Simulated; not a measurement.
**SiGeH₄ (singlet): inputs that go wrong at distance Ge2–H6 = 2.449 Å**

3 inputs are run for SiGeH₄ (singlet) as typed; the log has to tell whether the result can be used and what must change.

The runs use an electronic-structure code, Gaussian basis; the settings change from run to run.

15 further runs of the same task are left out: 10 that didn't finish, 5 set aside as unsound or not needed.

## (1) The system

The geometry derives from a PBE0/def2-TZVP stationary point (not a proven minimum). One bond is set to the value named and the two fragments are kept rigid. No spin-orbit coupling is included. The filled d shell of Ge may be among the frozen orbitals whatever the setting's name suggests; the logs give the count.

6 atoms, charge 0, spin multiplicity 1.

Atoms are counted from 1 here; the program's logs count them from 0.

Bond lengths: Si1–Ge2 2.430 Å, Si1–H3 1.526 Å, Ge2–H4 1.541 Å, Ge2–H5 1.545 Å. Angles: Ge2–Si1–H3 88.8°, Si1–Ge2–H4 114.3°, Si1–Ge2–H5 109.5°, H4–Ge2–H5 107.4°.

Geometry (Å):

```
atom    x (Å)    y (Å)    z (Å)
 Si1   0.0062  -0.0976   1.7720
 Ge2   0.0067   0.0087  -0.6553
  H3   0.0089   1.4281   1.8070
  H4  -0.0247  -1.3656  -1.3511
  H5   1.2767   0.7433  -1.1398
  H6  -1.9157   1.2904  -1.4671
```

## (2) Try 1

in.yaml

```yaml
crystal:
  periodic: [false, false, false]
  atoms:
    - {symbol: Si, position_ang: [0.006178, -0.097634, 1.771971]}
    - {symbol: Ge, position_ang: [0.006697, 0.008663, -0.655268]}
    - {symbol: H, position_ang: [0.008865, 1.428084, 1.806989]}
    - {symbol: H, position_ang: [-0.024654, -1.365610, -1.351082]}
    - {symbol: H, position_ang: [1.276685, 0.743276, -1.139787]}
    - {symbol: H, position_ang: [-1.915729, 1.290404, -1.467066]}
basis:
  gaussian: {orbitals: cc-pVDZ}
correlation: {active_space: {window: {electrons: 2, orbitals: 2}, states: [{multiplicity: 1, weights: [1, 1]}], root: 2}}
```

Started as:

```sh
$ dft run in.yaml --threads 1 --pin off --events-out ev --progress --plain --max-ram 2393MiB
```

The log of the run:

```text
Error: the active space averages no state 2, counted from zero
```

Wall time 0.03 s (1 thread of Arm Neoverse V1, shared host).

**Diagnosis.** The run was refused. The root asked for lies beyond the states averaged. Cure: average more states or name a lower root.

## (3) Try 2

in.yaml

```yaml
crystal:
  periodic: [false, false, false]
  atoms:
    - {symbol: Si, position_ang: [0.006178, -0.097634, 1.771971]}
    - {symbol: Ge, position_ang: [0.006697, 0.008663, -0.655268]}
    - {symbol: H, position_ang: [0.008865, 1.428084, 1.806989]}
    - {symbol: H, position_ang: [-0.024654, -1.365610, -1.351082]}
    - {symbol: H, position_ang: [1.276685, 0.743276, -1.139787]}
    - {symbol: H, position_ang: [-1.915729, 1.290404, -1.467066]}
basis:
  gaussian: {orbitals: cc-pVDZ}
magnetization: {spin_polarized: true, initial_magnetization: 0}
hamiltonian: {xc: hf}
symmetry: c1
output: {orbitals: {seedname: orbitals}}
```

Same command.

The log of the run:

```text
Error: YAML parse error: error: line 14 column 1: unknown field `symmetry`, expected one of crystal, accuracy, basis, kpoints, hamiltonian, magnetization, projection, total_charge, correlation, batch, efield, external_charges, scf, relax, neb, saddle, md, ramp, phonons, dielectric, real_time, elastic, magnetic_configurations, gw, evaluate, workflow, output, checkpoint, execution
  --> <input>:14:1
   |
12 | magnetization: {spin_polarized: true, initial_magnetization: 0}
13 | hamiltonian: {xc: hf}
14 | symmetry: c1
   | ^ unknown field `symmetry`, expected one of crystal, accuracy, basis, kpoints, hamiltonian, magnetization, projection, total_charge, correlation, batch, efield, external_charges, scf, relax, neb, saddle, md, ramp, phonons, dielectric, real_time, elastic, magnetic_configurations, gw, evaluate, workflow, output, checkpoint, execution
15 | output: {orbitals: {seedname: orbitals}}
   |
```

Wall time 0.03 s (1 thread of Arm Neoverse V1, shared host).

What is wrong: The run was refused. The input holds a key that the program doesn't read here. Fix: remove it or spell it as the reference does.

## (4) Try 3

in.yaml

```yaml
crystal:
  periodic: [false, false, false]
  atoms:
    - {symbol: Si, position_ang: [0.003269, -0.051668, 0.937727]}
    - {symbol: Ge, position_ang: [0.003544, 0.004584, -0.346768]}
    - {symbol: H, position_ang: [0.004691, 0.755742, 0.956259]}
    - {symbol: H, position_ang: [-0.013047, -0.722681, -0.714993]}
    - {symbol: H, position_ang: [0.675622, 0.393342, -0.603175]}
    - {symbol: H, position_ang: [-1.013804, 0.682882, -0.776371]}
basis:
  gaussian: {orbitals: def2-SVP}
magnetization: {spin_polarized: false}
correlation: {method: bccd, electrons: valence}
output: {forces: true}
```

Same command.

The log of the run, shortened:

```text
Functional definition: HF
  name "HF"
  cite "Fock, Z. Phys. 61, 126 (1930) doi:10.1007/BF01340294"
  parent pbe
[...]
690 factors; integrals over basis functions are off by at most 7.7e-4 eV
[...]
mean field -64303.35742286 eV, -2363.1047989090 hartree, gradient 1.4e-6 eV, S^2 0.000000; 1 other end points of the search recorded, 0 dependent functions left out; unrestricted orbitals would lower it
determinant -64303.35742286 eV, -2363.1047989090 hartree, with singles and doubles -64314.50210740 eV, -2363.5143585117 hartree
determinant -64300.98873206 eV, -2363.0177511275 hartree, with singles and doubles -64311.93752561 eV, -2363.4201118691 hartree
14 core orbitals not correlated: weight in the atoms' cores, before any rotation towards them, 0.999 or more for the frozen orbitals, at most 0.001 for the correlated occupied ones
reference -64303.35742286 eV, -2363.1047989090 hartree; 11, 11 occupied and 45, 45 virtual orbitals, 690 factors
second order -10.72613856 eV of doubles, -0.00000000 eV of singles
cycle   1  -11.11795236 eV  change    2.7e-2 eV  update   6.9e-3
[...]
cycle  12  -11.11416422 eV  change    1.6e-6 eV  update   1.2e-6
[...]
Total energy: -64314.47158708 eV, -2363.5132369106 hartree
Atom 0 at     0.003269    -0.051668     0.937727 Å, force     1.635592   -74.269385   115.289061 eV/Å
Atom 1 at     0.003544     0.004584    -0.346768 Å, force   -60.155921    33.031841   -52.042228 eV/Å
Atom 2 at     0.004691     0.755742     0.956259 Å, force    -0.724040    73.225478     5.924527 eV/Å
Atom 3 at    -0.013047    -0.722681    -0.714993 Å, force    -2.394377   -75.824770   -41.039592 eV/Å
Atom 4 at     0.675622     0.393342    -0.603175 Å, force    67.431680    39.436850   -24.882968 eV/Å
Atom 5 at    -1.013804     0.682882    -0.776371 Å, force    -5.792935     4.399987    -3.248800 eV/Å
Dipole moment:    -0.090347     0.199156    -0.454530 e Å
```

It took 11 s on 1 thread of Arm Neoverse V1, shared host.

**Diagnosis.** The run converged, which proves nothing about the input. The coordinates are scaled by the bohr-ångström factor. The shortest distance is 0.81 Å, against 1.53 Å in the geometry of step 1. Its energy belongs to another geometry. Cure: restore the coordinates in ångström.

## (5) How the runs ended

```
try                 level      ended                                                     cause    time
  1   CASSCF(2,2)/cc-pVDZ    refused        the root asked for lies beyond the states averaged  0.03 s
  2            HF/cc-pVDZ    refused  the input holds a key that the program doesn't read here  0.03 s
  3  BCCD on RHF/def2-SVP  converged    the coordinates are scaled by the bohr-ångström factor    11 s
```

2 refused, 1 converged. The input that converges on a wrong geometry or spin is the dangerous one: no error points at it, so geometry and ⟨S²⟩ have to be checked.
